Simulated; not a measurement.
# BN: Y on a B site, part 2 of 3

What does Y on a B site do to the electrons of BN? The defect is relaxed in a supercell and its densities are compared with the perfect crystal's.

DFT PBE, scalar-relativistic, plane waves, PAW. The steps go on from the part before.

### Step 4. The neutral defect

Contents of input.yaml:

```yaml
crystal:
  lattice:
    - [0.0, 5.439003, 5.439003]
    - [5.439003, 0.0, 5.439003]
    - [5.439003, 5.439003, 0.0]
  atoms:
    - { symbol: "Y", position: [0.0002877153, -0.0007496771, -0.000110539], spin: 0.2 }
    - { symbol: B, position: [-0.0026046876, -0.0043295311, 0.3433265011] }
    - { symbol: B, position: [-0.0026545996, -0.0042825995, 0.6629223637] }
    - { symbol: B, position: [-0.0026528395, 0.3427428861, -0.0037222132] }
    - { symbol: B, position: [0.0005279667, 0.3325721036, 0.3330894778] }
    - { symbol: B, position: [-0.0026643629, 0.3427364477, 0.6629112374] }
    - { symbol: B, position: [-0.0026600785, 0.6623553106, -0.0036941869] }
    - { symbol: B, position: [-0.0026320228, 0.6623687704, 0.3433107989] }
    - { symbol: B, position: [0.0009614754, 0.6657187644, 0.6663136979] }
    - { symbol: B, position: [0.3441713218, -0.0041678484, -0.0037152076] }
    - { symbol: B, position: [0.3341449073, -0.0010141614, 0.333090664] }
    - { symbol: B, position: [0.3441985771, -0.0042577511, 0.6630410799] }
    - { symbol: B, position: [0.3341591835, 0.3325395693, -0.0004981362] }
    - { symbol: B, position: [0.3341333792, 0.3325475513, 0.3331116807] }
    - { symbol: B, position: [0.3342088556, 0.3326863437, 0.6661622068] }
    - { symbol: B, position: [0.344188583, 0.6624673556, -0.0036918071] }
    - { symbol: B, position: [0.3342484267, 0.6656522198, 0.3331839014] }
    - { symbol: B, position: [0.3342178662, 0.6656539447, 0.6661907746] }
    - { symbol: B, position: [0.6639591602, -0.0042422914, -0.003770866] }
    - { symbol: B, position: [0.6639475779, -0.0042947577, 0.3433630871] }
    - { symbol: B, position: [0.6672641196, -0.0005395307, 0.6662844135] }
    - { symbol: B, position: [0.663983942, 0.3428279084, -0.0037987908] }
    - { symbol: B, position: [0.6672636807, 0.3326440289, 0.3331617589] }
    - { symbol: B, position: [0.6672425607, 0.3326703568, 0.6661483041] }
    - { symbol: B, position: [0.667268819, 0.6657714388, -4.09301e-05] }
    - { symbol: B, position: [0.6672399906, 0.6656426143, 0.3331951807] }
    - { symbol: B, position: [0.6672810341, 0.6657532767, 0.6662833321] }
    - { symbol: "N", position: [0.2507592567, 0.2491482103, 0.2496938757] }
    - { symbol: "N", position: [0.2506027417, 0.2490315036, 0.5842198844] }
    - { symbol: "N", position: [0.2505949425, 0.2490334665, 0.9154034727] }
    - { symbol: "N", position: [0.2505826566, 0.5837353761, 0.2495644178] }
    - { symbol: "N", position: [0.250760689, 0.5824696991, 0.5830244915] }
    - { symbol: "N", position: [0.2505909472, 0.5837087198, 0.9154306522] }
    - { symbol: "N", position: [0.2505589457, 0.9148719853, 0.2496178934] }
    - { symbol: "N", position: [0.2505825328, 0.9148584547, 0.5842696712] }
    - { symbol: "N", position: [0.3100107203, 0.8961058099, 0.8966181245], spin: 0.2 }
    - { symbol: "N", position: [0.5853346873, 0.2490060468, 0.2495473789] }
    - { symbol: "N", position: [0.5840562457, 0.2492177464, 0.5829877161] }
    - { symbol: "N", position: [0.5853450956, 0.2489942721, 0.9153803993] }
    - { symbol: "N", position: [0.5840442501, 0.5824869643, 0.2497288399] }
    - { symbol: "N", position: [0.5840395762, 0.5824707418, 0.5830171576] }
    - { symbol: "N", position: [0.5832121193, 0.5817962437, 0.9171294704] }
    - { symbol: "N", position: [0.5853336355, 0.9148582418, 0.2495695179] }
    - { symbol: "N", position: [0.583218317, 0.9165812582, 0.5823652749] }
    - { symbol: "N", position: [0.5832002626, 0.9166240646, 0.9171429026] }
    - { symbol: "N", position: [0.9164545437, 0.2490461185, 0.2495313288] }
    - { symbol: "N", position: [0.916458102, 0.2490112909, 0.5842594041] }
    - { symbol: "N", position: [0.8975677972, 0.3088362748, 0.8964352504], spin: 0.2 }
    - { symbol: "N", position: [0.9164299938, 0.5837570936, 0.2495410272] }
    - { symbol: "N", position: [0.9181573021, 0.5817018777, 0.5822789173] }
    - { symbol: "N", position: [0.9181349874, 0.5817308766, 0.9171434863] }
    - { symbol: "N", position: [0.8975280264, 0.8958771218, 0.3094567124], spin: 0.2 }
    - { symbol: "N", position: [0.9181407704, 0.9165931925, 0.5822870354] }
    - { symbol: "N", position: [0.8975288332, 0.8959023038, 0.8964236433], spin: 0.2 }
magnetization:
  spin_polarized: true
basis:
  ecutwfc: 420
  fft_grid_basis: typed
kpoints:
  mp_grid: { grid: [2, 2, 2] }
hamiltonian:
  xc: pbe
  pseudopotentials: { kind: paw }
scf:
  occupations: { method: gaussian, width: 0.05 }
output:
  forces: true
  stress: false
  eigenvalues: true
  bader: true
  write_density: true
  volumetric_format: npy
  populations: true
```

Launch:

```bash
$ dft run input.yaml --threads 4 --pin off --max-ram 10240MiB --backend cpu --events-out ev --progress --plain --runs-dir out
```

Standard output:

```text
Warning: RAYON_NUM_THREADS=4 ignored (pool sized by the plan → 4); use --threads N
[... 10 set-up lines as earlier in the session ...]
Crystal: 54 atoms, lattice volume = 321.801 Å³
Basis set: ecut = 420 eV, 6231 PW (Γ), exchange–correlation on 108×108×108 points (8 copies of the dense FFT grid, shifted against one another)
Bands: 167, of which v1, the nominal top of the filled ones, is band 112 counted from 1 (111 counted from 0)
[... 2 set-up lines as earlier in the session ...]
Magnetic group: BNS 1.1 (UNI 1), of the structure as read, at distance tolerance 6.9e-5 Å
k-points: 8
[... 7 set-up lines as earlier in the session ...]
Initial density: superposition of atomic densities (chi_scale 0.1, normalization cell, long waves kept (reshape's long-wave potential 0.11 eV rms))
Starting moments: Σ|m| = 1 μB on 5 of 54 sites
[... 2 set-up lines as earlier in the session ...]
SCF iter   1: F=—  HF=-18298.202195 eV  |F-HF|=—  |Δ(HF+E_count)|=         —  Δρ=7.16e-2 (↑6.87e-2 ↓7.16e-2)  dr2=6.24e1  dr2_m=9.13e-2  M=0.000 μB ∫|m|=0.078 μB  β_m=0.30  ethr=3.10e-3  ⟨swp⟩=5.8  Hψ=11008  notcnv=0  defer=587
Mixer restart at iter 1: flushing history
preconditioner: auto → Resta (q_TF=auto, 2.568 Å⁻¹)  ε∞=4.0  [insulator: Δε(μ)=2.759 eV  Ē_g=17.952 eV  σ=0.050 eV  W_gap=1.00  n_scr=88 (ndim 8)  ℏωp=30.8 eV  f_vac=0.000  D(μ)=0.00/eV (n_scr^D=0)  ε∞_Penn≈4.0]
spin=Collinear: Resta preconditioning applied to the charge; magnetization (m = ρ↑ − ρ↓) channel mixes plain (no charge-response kernel on spin).
SCF iter   2: F=—  HF=-18306.457851 eV  |F-HF|=—  |Δ(HF+E_count)|=    8.26e0  Δρ=4.77e-2 (↑4.51e-2 ↓4.77e-2)  dr2=2.72e1  dr2_m=4.48e-2  M=0.000 μB ∫|m|=0.062 μB  β_m=0.56  ethr=3.10e-3  ⟨swp⟩=3.0  Hψ=4760  notcnv=0  defer=770
[... 5 lines left out ...]
SCF iter   8: F=—  HF=-18322.921060 eV  |F-HF|=—  |Δ(HF+E_count)|=   4.28e-5  Δρ=1.02e-5 (↑1.02e-5 ↓9.96e-6)  dr2=7.65e-7  dr2_m=1.93e-9  M=0.000 μB ∫|m|=0.000 μB  β_m=0.93  ethr=1.36e-8  ⟨swp⟩=2.0  Hψ=4123  notcnv=0  defer=758
SCF iter   9: F=—  HF=-18322.921061 eV  |F-HF|=—  |Δ(HF+E_count)|=   1.11e-6  Δρ=3.38e-6 (↑3.38e-6 ↓3.37e-6)  dr2=1.20e-7  dr2_m=1.03e-10  M=0.000 μB ∫|m|=0.000 μB  β_m=0.86  ethr=3.41e-10  ⟨swp⟩=2.0  Hψ=4464  notcnv=0  defer=758
SCF iter  10: F=-18322.921061 eV  HF=-18322.921061 eV  |F-HF|=5.30e-9  |Δ(HF+E_count)|=   1.23e-8  Δρ=1.26e-6 (↑1.21e-6 ↓1.26e-6)  dr2=1.41e-8  dr2_m=2.45e-11  M=0.000 μB ∫|m|=0.000 μB  ethr=4.46e-11  ⟨swp⟩=14.5  Hψ=18460  notcnv=0
SCF 1 converged in 10 iterations: F = -18322.921061 eV  dr2 = 1.41e-8
WARN: the starting moments were not kept: the SCF closed with an absolute magnetisation of 1.8e-5 μB, where they sum to 1 μB in size (5 sites). That is at most 0.1 of that sum. Measured as dr2_m measures the in/out step, that magnetisation stands 6.1e-12 eV from none, at or under the dr2_threshold of 1.0e-7 eV: it is no larger than a step whose dr2_m would equal this threshold. The system may hold no moment; this SCF shows only that its start led to no more than that. To try another start: raise the starting moments (crystal.atoms[].spin, magnetization.per_species, magnetization.initial_magnetization, or on a non-collinear deck that types none of these the spinor_matrix: blocks that start its atoms; where the total moment is fixed, keep their sum and leave initial_magnetization as it is; typed ones take the place of any that the run laid by itself, positive ones on a crystal's lanthanoids without a Hubbard term where scf.initial_density.shell_occupations: [] is typed) or, if the notice of its spin-set hold's release reads "site moments contracting" or "site moments show no strong build", lengthen the hold (scf.mixing.spin_hold: { on: { confirm: 4 } }). Each may lead to a state that holds a moment. A second SCF, from the converged charge density, with the starting moments and any scf.initial_density.shell_occupations laid on it anew, would have followed, and was not run: the deck does not ask for one (magnetization.retry_lost_moments is false, the default). To let it run, set magnetization.retry_lost_moments: true and run the deck again, where that key's refused combinations let it; where memory then withholds it, that run's warning says so.
SCF converged after 10 iterations
Magnetization: 0.0000 μB (112.0000 up, 112.0000 down)
Absolute magnetization: 0.0000 μB (∫|ρ↑−ρ↓|, with the PAW one-centre terms)
Spin contamination: 0.0000 ħ² per cell (⟨S²⟩ above its minimum at these occupations)
Per-site moments (μB) at R_I (Å): [(-4.8241183468932697e-8, 0.8019884318090827), (-1.496584252063378e-7, 0.6169494028655055), (-1.5673868621238802e-7, 0.6168702213277909), (-1.603236159460919e-7, 0.6169243938963335), (-1.731194757165877e-7, 0.6482674791244313), (-1.5361218111316795e-7, 0.6169156301798888), (-1.6277811602943358e-7, 0.6170031160141023), (-1.601952614298367e-7, 0.6168978153887186), (-1.59941403408024e-7, 0.6471481121506316), (-1.4384922518934707e-7, 0.6168564503286859), (-1.7168743269575204e-7, 0.6480889333430374), (-1.5065616859742927e-7, 0.6169056231973201), (-1.697212100309249e-7, 0.6481657210512727), (-1.650153356563134e-7, 0.6481637986697207), (-1.882730061189859e-7, 0.645611641616962), (-1.5049437686116827e-7, 0.6170779477123771), (-1.891717606062928e-7, 0.6456089206600645), (-1.8941741973637028e-7, 0.6456151205578425), (-1.5614844451858753e-7, 0.6170351796023362), (-1.6083673767841148e-7, 0.6170657750073651), (-1.568879618352169e-7, 0.6470394804247431), (-1.5478835724173854e-7, 0.6170292352069623), (-1.9184394463677617e-7, 0.6455549283221674), (-1.8857536976078355e-7, 0.6456441873800073), (-1.530389803258163e-7, 0.6470718371791759), (-1.942757590322824e-7, 0.6455779563676961), (-1.555688580693866e-7, 0.6471246761634699), (2.3788814698562712e-7, 0.6480889333430374), (3.0141194072795784e-7, 0.645611641616962), (3.105264872878236e-7, 0.645709802924545), (3.10501377941619e-7, 0.6456089206600645), (2.7849976597014395e-7, 0.6471072364919106), (3.0844116888700197e-7, 0.6457065837610982), (3.0360266430493564e-7, 0.6456541690605323), (3.099390343596753e-7, 0.6456151205578425), (1.959821305514827e-7, 0.6168564503286859), (3.1267572888958135e-7, 0.6455549283221674), (2.7587102984943235e-7, 0.6470394804247431), (3.050367366722284e-7, 0.6456870309416072), (2.817828193982065e-7, 0.6470718371791759), (2.7725188812435814e-7, 0.6471246761634699), (2.1571305162404723e-7, 0.6190964401883223), (3.177047335590032e-7, 0.6456441777950277), (2.3165257743374762e-7, 0.6191834205083265), (2.057739798679476e-7, 0.6191232578098373), (3.1982136989591093e-7, 0.645579163466121), (3.13406710779033e-7, 0.6456441873800073), (2.1138175909878586e-7, 0.6169156301798888), (3.2743837852624624e-7, 0.6455779563676961), (2.2118225227696558e-7, 0.6190871409441361), (2.3416558224536e-7, 0.6191456184697657), (2.2042908289428876e-7, 0.6168978153887186), (2.1997199050604972e-7, 0.6190744971695531), (2.2814694697546628e-7, 0.6168702213277909)]
Free energy (F): -18322.921061 eV
Harris-Foulkes:  -18322.921061 eV  (|F-HF|=5.30e-9)
Internal energy: -18322.921061 eV  (E = F + TS)
E sigma→0 (E₀):  -18322.921061 eV
Fermi energy:    14.382062 eV
--- Per-component energies (eV) ---
  E_band       = 782.347321
  E_kinetic    = 5331.793035
  E_local      = -5108.749982  (includes V_loc(G=0)·N_el)
  E_nonlocal   = 1577.454195
  E_hartree    = 1483.438026
  E_xc         = -2681.091158
  E_vxc        = -3321.549760  (∫ρ·V_xc dr)
  E_paw        = -8326.830936  (= ΣΔE_a)
  E_vpaw       = -663.476928  (= ΣTr[D̂ρ^β])
  E_aug_tail   = 0.002808  (compensation charges beyond the density's cutoff)
  E_ewald      = -10598.937049
  E_smearing   = -0.000000  (= −TS)
  E_closure    = -0.000000  (closes the sum)
  Σ components = -18322.921061   (vs F -18322.921061, Δ=0.00e0)
--- Forces (eV/Å), atoms counted from 1 ---
  atom   1  Y     -0.00958488     0.00926307     0.01076661
  atom   2  B     -0.01031178    -0.03027597     0.02905155
  atom   3  B      0.01992226     0.01620378     0.03024537
  atom   4  B     -0.01640956     0.02750279    -0.01776762
  atom   5  B     -0.00969635     0.00895633     0.00850436
  atom   6  B     -0.02982342     0.02036073    -0.01715016
  atom   7  B      0.01809981     0.02144622     0.01935290
  atom   8  B     -0.02841584    -0.02439007     0.01334591
  atom   9  B     -0.00037078    -0.00114870     0.00390342
  atom  10  B      0.03119902    -0.00707909    -0.01905787
  atom  11  B      0.00543716    -0.00460920     0.00153490
  atom  12  B      0.01624147    -0.03478767    -0.01229143
  atom  13  B      0.00760196     0.00517430    -0.00671259
  atom  14  B     -0.01075925    -0.00862007    -0.00299050
  atom  15  B     -0.00043896     0.00644198    -0.00130480
  atom  16  B      0.01943447    -0.01489776    -0.02604345
  atom  17  B      0.00507294    -0.00190430    -0.00118365
  atom  18  B      0.00276311     0.00243533    -0.00014362
  atom  19  B      0.02881410     0.02182800     0.01236457
  atom  20  B     -0.01477572    -0.02673203     0.01946192
  atom  21  B     -0.00231078     0.00266997    -0.00291551
  atom  22  B     -0.01494737     0.02328254    -0.03640936
  atom  23  B      0.00295826     0.00000895     0.00056205
  atom  24  B      0.00159783     0.00540706    -0.00190228
  atom  25  B      0.00025579    -0.00089947    -0.00112625
  atom  26  B      0.00280822    -0.00198833     0.00263722
  atom  27  B      0.00062705     0.00029822    -0.00194728
  atom  28  N      0.00216470    -0.00324010     0.00028031
  atom  29  N      0.00896370     0.00697161    -0.00462444
  atom  30  N     -0.00214484    -0.00766331     0.00127225
  atom  31  N      0.00204867     0.00167824     0.00255627
  atom  32  N     -0.00035043    -0.00114920     0.00141462
  atom  33  N     -0.00106350    -0.00856571     0.00430808
  atom  34  N     -0.01156210    -0.00155629     0.00295811
  atom  35  N      0.00159478     0.00552165    -0.00276776
  atom  36  N      0.00709045    -0.01620386    -0.02304335
  atom  37  N     -0.00307883     0.00168762     0.00505031
  atom  38  N      0.00113314    -0.00237180    -0.00133093
  atom  39  N     -0.00069171    -0.00258938     0.00806288
  atom  40  N      0.00008913     0.00154412    -0.00091265
  atom  41  N     -0.00064261    -0.00115894     0.00166455
  atom  42  N     -0.00020995     0.00019245     0.02274093
  atom  43  N     -0.00710146    -0.00053121     0.00026018
  atom  44  N     -0.00241753     0.01534043     0.00189382
  atom  45  N     -0.02085730    -0.00010959     0.00084781
  atom  46  N     -0.00508376     0.00135628    -0.01036500
  atom  47  N      0.00389456    -0.00227938    -0.00521911
  atom  48  N     -0.01513172     0.01358377    -0.02272464
  atom  49  N      0.00318351     0.00342733    -0.00012001
  atom  50  N      0.02188452    -0.00100594     0.00056594
  atom  51  N     -0.00138882    -0.01697216     0.00036172
  atom  52  N     -0.01607008    -0.02082660     0.01901009
  atom  53  N     -0.00180961     0.00027794    -0.02011057
  atom  54  N      0.02256852     0.02069589     0.01518829
  max |Σ_I F_I| component: 2.11e-6 eV/Å
--- Band table (eV; the first three rows and the last of 16) ---
[... 4 lines left out ...]
--- Löwdin populations: 54 sites ---
  site symbol       q [e]    m [muB]
     0      Y     10.2421    -0.0000
     1      B      2.7130    -0.0000
     2      B      2.7131    -0.0000
     3      B      2.7130    -0.0000
     4      B      2.6861    -0.0000
     5      B      2.7130    -0.0000
     6      B      2.7130    -0.0000
     7      B      2.7130    -0.0000
     8      B      2.6729    -0.0000
     9      B      2.7130    -0.0000
    10      B      2.6861    -0.0000
    11      B      2.7130    -0.0000
    12      B      2.6861    -0.0000
    13      B      2.6861    -0.0000
    14      B      2.6935    -0.0000
    15      B      2.7130    -0.0000
    16      B      2.6935    -0.0000
    17      B      2.6935    -0.0000
    18      B      2.7130    -0.0000
    19      B      2.7130    -0.0000
    20      B      2.6730    -0.0000
    21      B      2.7130    -0.0000
    22      B      2.6935    -0.0000
    23      B      2.6935    -0.0000
    24      B      2.6730    -0.0000
    25      B      2.6935    -0.0000
    26      B      2.6730    -0.0000
    27      N      5.2804     0.0000
    28      N      5.2893     0.0000
    29      N      5.2893     0.0000
    30      N      5.2893     0.0000
    31      N      5.2821     0.0000
    32      N      5.2893     0.0000
    33      N      5.2893     0.0000
    34      N      5.2893     0.0000
    35      N      5.3445     0.0000
    36      N      5.2894     0.0000
    37      N      5.2821     0.0000
    38      N      5.2893     0.0000
    39      N      5.2821     0.0000
    40      N      5.2821     0.0000
    41      N      5.2569     0.0000
    42      N      5.2894     0.0000
    43      N      5.2569     0.0000
    44      N      5.2569     0.0000
    45      N      5.2894     0.0000
    46      N      5.2894     0.0000
    47      N      5.3442     0.0000
    48      N      5.2894     0.0000
    49      N      5.2569     0.0000
    50      N      5.2569     0.0000
    51      N      5.3442     0.0000
    52      N      5.2569     0.0000
    53      N      5.3442     0.0000
  spilling = 0.003595 (of n_electrons = 224.000000)
--- Bader charges: 54 sites ---
  site symbol  charge [e]  shift [e]    m [muB]
     0      Y      1.7876     0.0044     0.0000
     1      B      2.1706     0.0003     0.0000
     2      B      2.1706     0.0003     0.0000
     3      B      2.1706     0.0003     0.0000
     4      B      2.1528     0.0003     0.0000
     5      B      2.1706     0.0003     0.0000
     6      B      2.1705     0.0003     0.0000
     7      B      2.1705     0.0003     0.0000
     8      B      2.1536     0.0003     0.0000
     9      B      2.1707     0.0003     0.0000
    10      B      2.1529     0.0003     0.0000
    11      B      2.1706     0.0003     0.0000
    12      B      2.1529     0.0003     0.0000
    13      B      2.1529     0.0003     0.0000
    14      B      2.1618     0.0003     0.0000
    15      B      2.1706     0.0003     0.0000
    16      B      2.1618     0.0003     0.0000
    17      B      2.1618     0.0003     0.0000
    18      B      2.1704     0.0003     0.0000
    19      B      2.1703     0.0003     0.0000
    20      B      2.1536     0.0003     0.0000
    21      B      2.1703     0.0003     0.0000
    22      B      2.1619     0.0003     0.0000
    23      B      2.1618     0.0003     0.0000
    24      B      2.1537     0.0003     0.0000
    25      B      2.1618     0.0003     0.0000
    26      B      2.1536     0.0003     0.0000
    27      N     -2.1635     0.0003     0.0000
    28      N     -2.1411     0.0002     0.0000
    29      N     -2.1411     0.0002     0.0000
    30      N     -2.1411     0.0002     0.0000
    31      N     -2.1616     0.0003     0.0000
    32      N     -2.1410     0.0002     0.0000
    33      N     -2.1410     0.0002     0.0000
    34      N     -2.1410     0.0002     0.0000
    35      N     -2.1199     0.0007     0.0000
    36      N     -2.1407     0.0002     0.0000
    37      N     -2.1616     0.0003     0.0000
    38      N     -2.1409     0.0002     0.0000
    39      N     -2.1616     0.0003     0.0000
    40      N     -2.1616     0.0003     0.0000
    41      N     -2.1752     0.0005     0.0000
    42      N     -2.1408     0.0002     0.0000
    43      N     -2.1752     0.0005     0.0000
    44      N     -2.1751     0.0005     0.0000
    45      N     -2.1408     0.0002     0.0000
    46      N     -2.1409     0.0002     0.0000
    47      N     -2.1197     0.0007     0.0000
    48      N     -2.1409     0.0002     0.0000
    49      N     -2.1751     0.0004     0.0000
    50      N     -2.1751     0.0005     0.0000
    51      N     -2.1196     0.0007     0.0000
    52      N     -2.1751     0.0005     0.0000
    53      N     -2.1195     0.0007     0.0000
  estimated error of the sums over rays = 4.9e-4 e
```

Wall time 2.2 min (4 threads of AMD EPYC 9R45 (Zen 5), shared host); peak memory 2 GiB.

Density of the defect cell less that of the perfect one in a lattice plane of the grid's cell (edges 7.69 and 7.69 Å, at 0.996 of the third edge), which holds Y and B.

Ten even steps from ' ' (-1.10 e/Å³) to '@' (3.06 e/Å³):
```
@@@@##--    ..::::::::::::::::::::::::::..  ::++
==****--    ..::----::::::::::::::::----::    ..
::----::..  ..::----::::::::::::::::::----::  ..
::::::::::::..::----::::::::::::::::::::----::::
::::::::::::::::----::::::::::::::::::::::----::
::::::::::::::::::::::::::::::::::::::::::::::::
::::::::::::::::::::::::::::::::::::::::::::::::
::::::::::::::::::::::::::::::::::::::::::::::::
::::::::::::::::::::::::::::::::::::::::::::::::
::::::::::::::::::::::::::::::::::::::::::::::::
::::::::::::::::::::::::::::::::::::::::::::::::
::::::::::::::::::::::::::::::::::::::----::::::
::::::::::::::::::::::::::::::::::::----------::
::::::::::::::::::::::::::::::::::::::::----::::
::::::::::::::::::::::::::::::::::::::::........
::::::::::::::::::::::::::::::::::::::::..    ..
::::::::::::::::::::::::::::::::::::::::::......
++--::::::::::::::::::::::::::::::::::::::==++++
@@##==::::::::::::::::::::::::::::::::::::==%%@@
@@@@**--::::::::::::::::::::::::::::::::::--**@@
```
Columns run along the first of these edges and rows up along the second, over one cell in 24 and 20 even steps from the bottom left corner. Atoms in the plane (fractional): Y at (0.00, 1.00), B at (1.00, 0.34), B at (1.00, 0.66), B at (0.34, 1.00), B at (0.33, 0.33), B at (0.34, 0.66), B at (0.66, 1.00), B at (0.66, 0.34), B at (0.67, 0.67).

[end of part 2 of 3]
